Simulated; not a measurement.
# Te2Mo: levels of theory, part 2 of 4

The task, for Te2Mo: compare levels of theory; the runs are relaxing cell and atoms, single point and dielectric response.

DFT PBE+D3(BJ), scalar-relativistic, plane waves, PAW, and further levels as typed in the inputs. The steps go on from the part before.

### Step 3. Relaxing cell and atoms: PBE

The input, input.yaml:

```yaml
crystal:
  lattice:
    - [3.5182, 0.0, 0.0]
    - [-1.7591, 3.0468505756, 0.0]
    - [0.0, 0.0, 13.9736]
  atoms:
    - { symbol: Te, position: [0.3333333333, 0.6666666667, 0.621] }
    - { symbol: Te, position: [0.6666666667, 0.3333333333, 0.121] }
    - { symbol: Te, position: [0.3333333333, 0.6666666667, 0.879] }
    - { symbol: Te, position: [0.6666666667, 0.3333333333, 0.379] }
    - { symbol: Mo, position: [0.3333333333, 0.6666666667, 0.25] }
    - { symbol: Mo, position: [0.6666666667, 0.3333333333, 0.75] }
scf:
  occupations: { method: fixed }
output:
  forces: true
  stress: true
  eigenvalues: true
kpoints:
  mp_grid: { grid: [12, 12, 3] }
relax:
  f_tol: 0.003
  max_steps: 80
  cell: { stress_tol: 0.03 }
```

On the command line:

```bash
$ dft run input.yaml --threads 16 --pin off --max-ram 30720MiB --backend cpu --events-out ev --progress --plain --runs-dir out
```

Log:

```text
Warning: RAYON_NUM_THREADS=16 ignored (pool sized by the plan → 16); use --threads N
Engine: dft, aarch64-unknown-linux-gnu
Pseudopotentials: kind: paw
Pseudopotential: Te, paw, valence charge 16, recommended cutoff 420 eV (normal), Te.paw
Pseudopotential: Mo, paw, valence charge 14, recommended cutoff 420 eV (normal), Mo.paw
Functional definition: PBE
  parameter kappa = 0.804
  parameter beta = 0.06672455060314922
  exchange = pbe_x(kappa = kappa, mu = beta*pi^2/3)
  correlation = pbe_c(beta = beta)
Crystal: 6 atoms, lattice volume = 149.789 Å³
Basis set: ecut = 420 eV, 2909 PW (Γ), exchange–correlation on 48×48×192 points (8 copies of the dense FFT grid, shifted against one another)
Bands: 56, of which v1, the nominal top of the filled ones, is band 46 counted from 1 (45 counted from 0)
Symmetry: 24 space group operations
Space group: P63/mmc (ITA 194), of the structure as read, at distance tolerance 5.3e-5 Å
k-points: 38 of 432
Non-local potential: Te, projectors of the file, l = 0: 2, l = 1: 2, l = 2: 2, l = 3: 2
Non-local potential: Mo, projectors of the file, l = 0: 3, l = 1: 2, l = 2: 2, l = 3: 1
PAW form: soft (Blöchl's): semilocal exchange-correlation on the pseudo side does not see the compensation charge
PAW one-centre angular grid: Te, 590 points (default); XC on 64 Gauss nodes
PAW one-centre angular grid: Mo, 590 points (default); XC on 64 Gauss nodes
Initial density: superposition of atomic densities (neutral atoms: chi_scale 0, normalization atom), corrected by the library's trained network
Initial wavefunctions: pseudopotential atomic-orbital guess
Functional: x = pbe(κ = 0.804, μ = 0.2195149727645171), c = pbe(β = 0.06672455060314922)
SCF iter   1: F=—  HF=-37833.382439 eV  |F-HF|=—  |Δ(HF+E_count)|=         —  Δρ=4.19e-3  dr2=8.79e-3  ethr=1.77e-3  ⟨swp⟩=5.0  Hψ=6667  notcnv=0  defer=257
preconditioner: auto → Resta (q_TF=auto, 2.515 Å⁻¹)  ε∞=6.9  [insulator: Δε(μ)=0.767 eV  Ē_g=7.482 eV  n_scr=52 (ndim 8)  ℏωp=18.2 eV  f_vac=0.021  ε∞_Penn≈6.9]
SCF iter   2: F=—  HF=-37833.390682 eV  |F-HF|=—  |Δ(HF+E_count)|=   8.24e-3  Δρ=2.47e-3  dr2=3.04e-3  ethr=9.56e-6  ⟨swp⟩=2.5  Hψ=3256  notcnv=0  defer=304
SCF iter   3: F=—  HF=-37833.394796 eV  |F-HF|=—  |Δ(HF+E_count)|=   4.11e-3  Δρ=1.01e-3  dr2=2.76e-3  ethr=3.31e-6  ⟨swp⟩=2.0  Hψ=2698  notcnv=0  defer=304
SCF iter   4: F=—  HF=-37833.394953 eV  |F-HF|=—  |Δ(HF+E_count)|=   1.57e-4  Δρ=1.25e-4  dr2=1.92e-5  ethr=3.00e-6  ⟨swp⟩=2.0  Hψ=2506  notcnv=0  defer=304
SCF iter   5: F=—  HF=-37833.395034 eV  |F-HF|=—  |Δ(HF+E_count)|=   8.11e-5  Δρ=5.38e-5  dr2=4.73e-6  ethr=2.09e-8  ⟨swp⟩=2.1  Hψ=2868  notcnv=0  defer=200
SCF iter   6: F=—  HF=-37833.395045 eV  |F-HF|=—  |Δ(HF+E_count)|=   1.03e-5  Δρ=1.31e-5  dr2=3.21e-7  ethr=5.14e-9  ⟨swp⟩=2.0  Hψ=2699  notcnv=0  defer=205
SCF iter   7: F=-37833.395045 eV  HF=-37833.395045 eV  |F-HF|=1.75e-8  |Δ(HF+E_count)|=   3.78e-7  Δρ=4.27e-6  dr2=3.50e-8  ethr=1.09e-10  ⟨swp⟩=13.1  Hψ=10439  notcnv=0
SCF 1 converged in 7 iterations: F = -37833.395045 eV  dr2 = 3.50e-8
relax step   1: F+E_penalty+E_count = -37833.39504495 eV  Δ(F+E_penalty+E_count) = +0.000e0 eV  max|allowed force component| = 1.751e-1 eV/Å  Δτ_max = 0.0000 Å  P = +2.926 GPa  Ω = 149.789 Å³  (7 SCF iters, dr2 threshold 1.00e-7 eV, accepted)
Crystal: 6 atoms, lattice volume = 169.095 Å³
Basis set: ecut = 420 eV, 3253 PW (Γ), exchange–correlation on 48×48×192 points (8 copies of the dense FFT grid, shifted against one another)
Initial density: handed on by an earlier stage of this run
Initial wavefunctions: those handed on with the density
iter 1 solved again at ethr=9.60e-5 eV; its pass at ethr=3.10e-3 eV (dr2=8.83e-2 eV) is discarded
SCF iter   1: F=—  HF=-37833.397500 eV  |F-HF|=—  |Δ(HF+E_count)|=         —  Δρ=6.08e-3  dr2=8.85e-2  ethr=9.60e-5  ⟨swp⟩=1.6  Hψ=10154  notcnv=0  defer=213
preconditioner: auto → Resta (q_TF=auto, 2.465 Å⁻¹)  ε∞=6.9  [insulator: Δε(μ)=0.723 eV  Ē_g=7.071 eV  n_scr=52 (ndim 8)  ℏωp=17.1 eV  f_vac=0.080  ε∞_Penn≈6.9]
SCF iter   2: F=—  HF=-37833.383124 eV  |F-HF|=—  |Δ(HF+E_count)|=   1.44e-2  Δρ=3.33e-3  dr2=2.70e-2  ethr=9.60e-5  ⟨swp⟩=2.9  Hψ=3269  notcnv=0  defer=304
SCF iter   3: F=—  HF=-37833.381066 eV  |F-HF|=—  |Δ(HF+E_count)|=   2.06e-3  Δρ=1.55e-3  dr2=8.77e-3  ethr=2.93e-5  ⟨swp⟩=2.4  Hψ=2654  notcnv=0  defer=304
SCF iter   4: F=—  HF=-37833.380454 eV  |F-HF|=—  |Δ(HF+E_count)|=   6.12e-4  Δρ=6.06e-4  dr2=1.85e-3  ethr=9.54e-6  ⟨swp⟩=2.0  Hψ=2427  notcnv=0  defer=304
SCF iter   5: F=—  HF=-37833.380557 eV  |F-HF|=—  |Δ(HF+E_count)|=   1.03e-4  Δρ=2.22e-4  dr2=2.32e-4  ethr=2.01e-6  ⟨swp⟩=1.7  Hψ=2139  notcnv=0  defer=285
SCF iter   6: F=—  HF=-37833.380734 eV  |F-HF|=—  |Δ(HF+E_count)|=   1.77e-4  Δρ=5.75e-5  dr2=1.47e-5  ethr=2.52e-7  ⟨swp⟩=2.0  Hψ=2635  notcnv=0  defer=132
SCF iter   7: F=-37833.380747 eV  HF=-37833.380746 eV  |F-HF|=1.21e-6  |Δ(HF+E_count)|=   1.23e-5  Δρ=1.46e-5  dr2=5.44e-7  ethr=6.52e-10  ⟨swp⟩=11.6  Hψ=11546  notcnv=0
SCF 2 converged in 7 iterations: F = -37833.380747 eV  dr2 = 5.44e-7
relax step   2: F+E_penalty+E_count = -37833.38074737 eV  Δ(F+E_penalty+E_count) = +1.430e-2 eV  max|allowed force component| = 1.616e-1 eV/Å  Δτ_max = 0.0984 Å  P = -2.680 GPa  Ω = 169.095 Å³  energy of the carried Pulay correction = -3.558e-3 eV  (7 SCF iters, dr2 threshold 6.00e-7 eV, rejected (line search))
Crystal: 6 atoms, lattice volume = 156.799 Å³
Basis set: ecut = 420 eV, 3029 PW (Γ), exchange–correlation on 48×48×192 points (8 copies of the dense FFT grid, shifted against one another)
iter 1 solved again at ethr=3.41e-5 eV; its pass at ethr=3.10e-3 eV (dr2=3.14e-2 eV) is discarded
SCF iter   1: F=—  HF=-37833.464024 eV  |F-HF|=—  |Δ(HF+E_count)|=         —  Δρ=3.94e-3  dr2=3.32e-2  ethr=3.41e-5  ⟨swp⟩=2.0  Hψ=8807  notcnv=0  defer=287
preconditioner: auto → Resta (q_TF=auto, 2.496 Å⁻¹)  ε∞=6.9  [insulator: Δε(μ)=0.824 eV  Ē_g=7.330 eV  n_scr=52 (ndim 8)  ℏωp=17.8 eV  f_vac=0.024  ε∞_Penn≈6.9]
SCF iter   2: F=—  HF=-37833.458268 eV  |F-HF|=—  |Δ(HF+E_count)|=   5.76e-3  Δρ=2.12e-3  dr2=9.95e-3  ethr=3.41e-5  ⟨swp⟩=3.0  Hψ=3335  notcnv=0  defer=304
SCF iter   3: F=—  HF=-37833.456929 eV  |F-HF|=—  |Δ(HF+E_count)|=   1.34e-3  Δρ=7.53e-4  dr2=1.78e-3  ethr=1.08e-5  ⟨swp⟩=2.3  Hψ=2654  notcnv=0  defer=304
SCF iter   4: F=—  HF=-37833.456833 eV  |F-HF|=—  |Δ(HF+E_count)|=   9.66e-5  Δρ=3.92e-4  dr2=7.56e-4  ethr=1.93e-6  ⟨swp⟩=2.0  Hψ=2519  notcnv=0  defer=304
SCF iter   5: F=—  HF=-37833.456798 eV  |F-HF|=—  |Δ(HF+E_count)|=   3.51e-5  Δρ=1.48e-4  dr2=1.08e-4  ethr=8.22e-7  ⟨swp⟩=1.4  Hψ=2056  notcnv=0  defer=208
SCF iter   6: F=—  HF=-37833.456808 eV  |F-HF|=—  |Δ(HF+E_count)|=   1.02e-5  Δρ=4.18e-5  dr2=8.37e-6  ethr=1.17e-7  ⟨swp⟩=2.0  Hψ=2445  notcnv=0  defer=187
SCF iter   7: F=—  HF=-37833.456812 eV  |F-HF|=—  |Δ(HF+E_count)|=   3.76e-6  Δρ=8.06e-6  dr2=1.81e-7  ethr=9.10e-9  ⟨swp⟩=2.0  Hψ=2557  notcnv=0  defer=154
SCF iter   8: F=—  HF=-37833.456812 eV  |F-HF|=—  |Δ(HF+E_count)|=   2.66e-7  Δρ=1.99e-6  dr2=7.52e-9  ethr=1.96e-10  ⟨swp⟩=2.0  Hψ=2701  notcnv=0  defer=154
SCF iter   9: F=—  HF=-37833.456812 eV  |F-HF|=—  |Δ(HF+E_count)|=   1.37e-8  Δρ=4.69e-7  dr2=3.41e-10  ethr=8.17e-12  ⟨swp⟩=2.0  Hψ=2698  notcnv=0  defer=154
SCF iter  10: F=—  HF=-37833.456812 eV  |F-HF|=—  |Δ(HF+E_count)|=  4.58e-10  Δρ=1.05e-7  dr2=2.18e-11  ethr=1.00e-12  ⟨swp⟩=2.0  Hψ=2593  notcnv=0  defer=154
SCF iter  11: F=-37833.456812 eV  HF=-37833.456812 eV  |F-HF|=7.28e-12  |Δ(HF+E_count)|=    0.00e0  Δρ=3.34e-8  dr2=2.55e-12  ethr=1.00e-12  ⟨swp⟩=13.9  Hψ=11995  notcnv=0
SCF 3 converged in 11 iterations: F = -37833.456812 eV  dr2 = 2.55e-12
relax step   3: F+E_penalty+E_count = -37833.45681187 eV  Δ(F+E_penalty+E_count) = -6.177e-2 eV  max|allowed force component| = 6.424e-2 eV/Å  Δτ_max = 0.0353 Å  P = +0.230 GPa  Ω = 156.799 Å³  energy of the carried Pulay correction = -1.343e-3 eV  (11 SCF iters, accepted)
[... from here on, the SCF cycles and remarks between the steps are left out ...]
relax step   4: F+E_penalty+E_count = -37833.47179779 eV  Δ(F+E_penalty+E_count) = -1.499e-2 eV  max|allowed force component| = 4.468e-3 eV/Å  Δτ_max = 0.0411 Å  P = +0.145 GPa  Ω = 160.481 Å³  energy of the carried Pulay correction = -2.025e-3 eV  (7 SCF iters, dr2 threshold 6.00e-7 eV, accepted)
relax step   5: F+E_penalty+E_count = -37833.47566647 eV  Δ(F+E_penalty+E_count) = -3.869e-3 eV  max|allowed force component| = 1.017e-1 eV/Å  Δτ_max = 0.0185 Å  P = -0.148 GPa  Ω = 162.421 Å³  energy of the carried Pulay correction = -2.377e-3 eV  (6 SCF iters, dr2 threshold 6.00e-7 eV, accepted)
relax step   6: F+E_penalty+E_count = -37833.47961199 eV  Δ(F+E_penalty+E_count) = -3.946e-3 eV  max|allowed force component| = 6.351e-3 eV/Å  Δτ_max = 0.0392 Å  P = +0.045 GPa  Ω = 165.866 Å³  energy of the carried Pulay correction = -2.993e-3 eV  (7 SCF iters, dr2 threshold 6.00e-7 eV, accepted)
relax step   7: F+E_penalty+E_count = -37833.47962300 eV  Δ(F+E_penalty+E_count) = -1.102e-5 eV  max|allowed force component| = 2.835e-4 eV/Å  Δτ_max = 0.0067 Å  P = +0.003 GPa  Ω = 166.578 Å³  energy of the carried Pulay correction = -3.118e-3 eV  (7 SCF iters, dr2 threshold 2.08e-8 eV, accepted)
relax step   8: F+E_penalty+E_count = -37833.47959454 eV  Δ(F+E_penalty+E_count) = +2.847e-5 eV  max|allowed force component| = 1.127e-4 eV/Å  Δτ_max = 0.0020 Å  P = +0.000 GPa  Ω = 166.779 Å³  energy of the carried Pulay correction = -3.154e-3 eV  (8 SCF iters, accepted)
relax step   9: F+E_penalty+E_count = -37833.48310957 eV  Δ(F+E_penalty+E_count) = -3.515e-3 eV  max|allowed force component| = 3.208e-4 eV/Å  Δτ_max = 0.0000 Å  P = +0.011 GPa  Ω = 166.779 Å³  stress off target by 3.71e-2 GPa  SCF on the basis re-selected at this cell (its energy is not comparable with the rows above)  (8 SCF iters)
relax step  10: F+E_penalty+E_count = -37833.48310258 eV  Δ(F+E_penalty+E_count) = +6.983e-6 eV  max|allowed force component| = 7.136e-4 eV/Å  Δτ_max = 0.0079 Å  P = +0.009 GPa  Ω = 167.554 Å³  energy of the carried Pulay correction = -1.392e-4 eV  (7 SCF iters, dr2 threshold 3.45e-9 eV, accepted)
relax step  11: F+E_penalty+E_count = -37833.48304428 eV  Δ(F+E_penalty+E_count) = +5.831e-5 eV  max|allowed force component| = 8.238e-5 eV/Å  Δτ_max = 0.0042 Å  P = -0.002 GPa  Ω = 167.996 Å³  energy of the carried Pulay correction = -2.187e-4 eV  (9 SCF iters, accepted)
iter 1 solved again at ethr=1.20e-7 eV; its pass at ethr=3.10e-3 eV (dr2=1.10e-4 eV) is discarded
SCF iter   1: F=—  HF=-37833.482613 eV  |F-HF|=—  |Δ(HF+E_count)|=         —  Δρ=1.21e-4  dr2=5.84e-7  ethr=1.20e-7  ⟨swp⟩=4.1  Hψ=12260  notcnv=0  defer=303
preconditioner: auto → Resta (q_TF=auto, 2.468 Å⁻¹)  ε∞=6.6  [insulator: Δε(μ)=1.016 eV  Ē_g=7.278 eV  n_scr=54 (ndim 8)  ℏωp=17.2 eV  f_vac=0.118  ε∞_Penn≈6.6]
SCF iter   2: F=—  HF=-37833.483105 eV  |F-HF|=—  |Δ(HF+E_count)|=   4.92e-4  Δρ=6.14e-5  dr2=1.58e-7  ethr=6.35e-10  ⟨swp⟩=2.8  Hψ=3896  notcnv=0  defer=300
SCF iter   3: F=—  HF=-37833.483260 eV  |F-HF|=—  |Δ(HF+E_count)|=   1.55e-4  Δρ=8.77e-6  dr2=1.66e-7  ethr=1.72e-10  ⟨swp⟩=2.0  Hψ=2701  notcnv=0  defer=300
SCF iter   4: F=—  HF=-37833.483262 eV  |F-HF|=—  |Δ(HF+E_count)|=   1.62e-6  Δρ=1.61e-6  dr2=1.05e-9  ethr=1.72e-10  ⟨swp⟩=2.0  Hψ=2292  notcnv=0  defer=300
SCF iter   5: F=—  HF=-37833.483262 eV  |F-HF|=—  |Δ(HF+E_count)|=   9.83e-8  Δρ=2.93e-7  dr2=6.73e-10  ethr=1.14e-12  ⟨swp⟩=2.3  Hψ=2726  notcnv=0  defer=300
SCF iter   6: F=-37833.483262 eV  HF=-37833.483262 eV  |F-HF|=5.82e-11  |Δ(HF+E_count)|=  1.89e-10  Δρ=8.20e-8  dr2=2.15e-11  ethr=1.00e-12  ⟨swp⟩=13.2  Hψ=13338  notcnv=0
SCF 12 converged in 6 iterations: F = -37833.483262 eV  dr2 = 2.15e-11
relax step  12: F+E_penalty+E_count = -37833.48326197 eV  Δ(F+E_penalty+E_count) = -2.177e-4 eV  max|allowed force component| = 8.452e-5 eV/Å  Δτ_max = 0.0000 Å  P = -0.002 GPa  Ω = 167.996 Å³  stress off target by 3.71e-3 GPa  SCF on the basis re-selected at this cell (its energy is not comparable with the rows above)  (6 SCF iters)
basis re-selected at this cell: Δ(F+E_penalty+E_count) = -2.177e-4 eV, ΔP = -0.001 GPa vs the last step (what re-selecting the basis moved, of the pressure what is left beyond the Pulay correction that the steps carried, after the strain that the cell walked since its last selection, with what the two solves' SCF thresholds leave and, on support functions, any second-order correction that the steps lacked; it is no measure of the basis error at this ecutwfc). This SCF's stress stands 3.71e-3 GPa from its target on what of the cell is left free (relax.cell.stress_tol is 3.00e-2 GPa) and its largest allowed force component is 8.45e-5 eV/Å (relax.f_tol is 3.00e-3 eV/Å): within both
SCF converged after 6 iterations
Free energy (F): -37833.483262 eV
Harris-Foulkes:  -37833.483262 eV  (|F-HF|=5.82e-11)
Internal energy: -37833.483262 eV  (E = F + TS)
E sigma→0 (E₀):  -37833.483262 eV
Fermi energy:    10.492233 eV
--- Per-component energies (eV) ---
  E_band       = -1311.579934
  E_kinetic    = 1605.456546
  E_local      = -9260.945484  (includes V_loc(G=0)·N_el)
  E_nonlocal   = -952.869929
  E_hartree    = 4990.799761
  E_xc         = -864.034849
  E_vxc        = -874.524501  (∫ρ·V_xc dr)
  E_paw        = -25053.800668  (= ΣΔE_a)
  E_vpaw       = -1810.295600  (= ΣTr[D̂ρ^β])
  E_aug_tail   = -0.000657  (compensation charges beyond the density's cutoff)
  E_ewald      = -8298.087983
  E_smearing   = -0.000000  (= −TS)
  E_closure    = -0.000000  (closes the sum)
  Σ components = -37833.483262   (vs F -37833.483262, Δ=0.00e0)
--- Forces (eV/Å), atoms counted from 1 ---
  atom   1  Te     0.00000000     0.00000000     0.00008452
  atom   2  Te    -0.00000000    -0.00000000     0.00008452
  atom   3  Te     0.00000000     0.00000000    -0.00008452
  atom   4  Te     0.00000000    -0.00000000    -0.00008452
  atom   5  Mo    -0.00000000     0.00000000     0.00000000
  atom   6  Mo    -0.00000000    -0.00000000    -0.00000000
  max |Σ_I F_I| component: 6.94e-18 eV/Å
--- Stress (GPa, compression-positive) ---
       -0.003706      -0.000000      -0.000000
        0.000000      -0.003706      -0.000000
       -0.000000      -0.000000       0.000308
  P = ⅓ Tr σ = -0.0024 GPa (-0.024 kbar)
--- Band table (eV; the first three rows and the last of 38) ---
  k-point 0: bands = ["-50.2409", "-50.2409", "-26.0625", "-26.0625", "-26.0625", "-26.0625", "-26.0523", "-26.0523", "-26.0522", "-26.0522", "-25.9952", "-25.9952", "-25.9950", "-25.9950", "-25.9848", "-25.9848", "-25.9846", "-25.9846", "-25.9718", "-25.9715", "-25.9632", "-25.9629", "-24.3824", "-24.3824", "-24.2580", "-24.2580", "-24.2580", "-24.2580", "-2.1280", "-2.0355", "-1.2299", "-1.0790", "5.2364", "5.8138", "8.0630", "8.8105", "8.8105", "8.8144", "8.8144", "9.5587", "9.5739", "9.5739", "9.5827", "9.5827", "9.7316", "10.3541", "13.4618", "13.4618", "13.4999", "13.4999", "13.7142", "13.7142", "13.7865", "13.7865", "15.5999", "16.6010"]
  k-point 1: bands = ["-50.2409", "-50.2409", "-26.0625", "-26.0625", "-26.0625", "-26.0625", "-26.0523", "-26.0523", "-26.0522", "-26.0522", "-25.9952", "-25.9952", "-25.9951", "-25.9951", "-25.9847", "-25.9847", "-25.9847", "-25.9847", "-25.9717", "-25.9715", "-25.9631", "-25.9629", "-24.3824", "-24.3824", "-24.2580", "-24.2580", "-24.2580", "-24.2580", "-2.1072", "-2.0613", "-1.1897", "-1.1146", "5.3560", "5.6377", "8.3685", "8.8115", "8.8115", "8.8134", "8.8134", "9.0095", "9.5761", "9.5761", "9.5805", "9.5805", "10.0813", "10.2930", "13.4695", "13.4695", "13.4881", "13.4881", "13.7345", "13.7345", "13.7702", "13.7702", "15.8808", "16.4095"]
  k-point 2: bands = ["-50.2404", "-50.2404", "-26.0619", "-26.0618", "-26.0611", "-26.0611", "-26.0532", "-26.0532", "-26.0510", "-26.0510", "-25.9957", "-25.9956", "-25.9954", "-25.9953", "-25.9865", "-25.9864", "-25.9849", "-25.9847", "-25.9712", "-25.9709", "-25.9625", "-25.9622", "-24.3782", "-24.3782", "-24.2664", "-24.2664", "-24.2596", "-24.2596", "-2.0346", "-1.9425", "-1.1635", "-1.0155", "5.3408", "5.9157", "7.9888", "8.5975", "8.6039", "8.8863", "8.8920", "9.0253", "9.4476", "9.4585", "9.5741", "9.7485", "9.9825", "10.2997", "13.1010", "13.1140", "13.1999", "13.2804", "13.5056", "13.5314", "13.5929", "13.5929", "15.9369", "17.0407"]
  k-point 37: bands = ["-50.2321", "-50.2321", "-26.0649", "-26.0649", "-26.0459", "-26.0458", "-26.0417", "-26.0417", "-26.0413", "-26.0413", "-26.0134", "-26.0133", "-26.0028", "-26.0028", "-25.9898", "-25.9898", "-25.9898", "-25.9897", "-25.9653", "-25.9653", "-25.9520", "-25.9520", "-24.3604", "-24.3604", "-24.3214", "-24.3214", "-24.3137", "-24.3137", "0.1301", "0.1301", "0.3574", "0.3574", "5.9935", "6.0311", "6.1391", "6.1391", "6.6808", "6.7338", "7.3949", "7.3949", "7.6679", "7.6679", "8.7168", "8.7168", "10.4219", "10.4668", "11.5254", "11.5254", "12.1927", "12.4210", "12.9164", "12.9164", "14.3056", "14.3056", "15.2618", "15.7401"]
--- Relaxed structure (10 steps of the walk, 9 accepted, 2 SCFs on fresh bases) ---
  F+E_penalty+E_count = -37833.48326197 eV   max|allowed force component| = 8.452e-5 eV/Å   (the final SCF, on the basis selected at the relaxed cell)
  cell:  # Å, volume = 167.9962 Å³
    - [3.55674620336838, 1.0964371184489766e-35, 0.0]
    - [-1.77837310168419, 3.08023256693087, 0.0]
    - [0.0, 0.0, 15.334266529059681]
  atoms:
    - { symbol: Te, position: [0.3333333333333333, 0.6666666666666666, 0.6320888956641295] }
    - { symbol: Te, position: [0.6666666666666666, 0.3333333333333333, 0.13208889566412946] }
    - { symbol: Te, position: [0.3333333333333333, 0.6666666666666666, 0.8679111043358706] }
    - { symbol: Te, position: [0.6666666666666666, 0.3333333333333333, 0.36791110433587065] }
    - { symbol: Mo, position: [0.3333333333333333, 0.6666666666666666, 0.25] }
    - { symbol: Mo, position: [0.6666666666666666, 0.3333333333333333, 0.7500000000000001] }
```

It took 22 s on 16 threads of Arm Neoverse V2, shared host; peak memory 1.3 GiB.

Relaxation path:

| step | E - E(step 1) (eV/cell) | largest force component (eV/Å) | pressure (GPa) | volume (Å³) |
| --- | --- | --- | --- | --- |
| 1 | 0.0000 | 0.1751 | 2.93 | 149.79 |
| 2 | 0.0143 | 0.1616 | -2.68 | 169.10 |
| 3 | -0.0618 | 0.0642 | 0.23 | 156.80 |
| 4 | -0.0768 | 0.0045 | 0.15 | 160.48 |
| 5 | -0.0806 | 0.1017 | -0.15 | 162.42 |
| 6 | -0.0846 | 0.0064 | 0.04 | 165.87 |
| 7 | -0.0846 | 0.0003 | 0.00 | 166.58 |
| 8 | -0.0845 | 0.0001 | 0.00 | 166.78 |
| 9 | -0.0881 | 0.0003 | 0.01 | 166.78 |
| 10 | -0.0881 | 0.0007 | 0.01 | 167.55 |
| 11 | -0.0880 | 0.0001 | 0.00 | 168.00 |
| 12 | -0.0882 | 0.0001 | 0.00 | 168.00 |

Step 1 is the start. Steps 9, 12 each repeat the geometry before them on a plane-wave basis chosen anew, so the energy can jump there without any move. Step 2 was tried and not accepted.

|  | before | after | change |
| --- | --- | --- | --- |
| a (Å) | 3.518 | 3.557 | +1.1 % |
| b (Å) | 3.518 | 3.557 | +1.1 % |
| c (Å) | 13.974 | 15.334 | +9.7 % |
| volume (Å³/atom) | 24.96 | 28.00 | +12.2 % |
| shortest distance (Å) | 2.716 | 2.736 | +0.7 % |
| space group (0.01 Å) | P6_3/mmc | P6_3/mmc | same |

The end holds layers, chains or molecules that no bond joins, and this functional has no dispersion term, so the space between them comes out too large.

Forces and stress were held to the start's 24 operations: a distortion of lower symmetry was not tested.

[end of part 2 of 4]
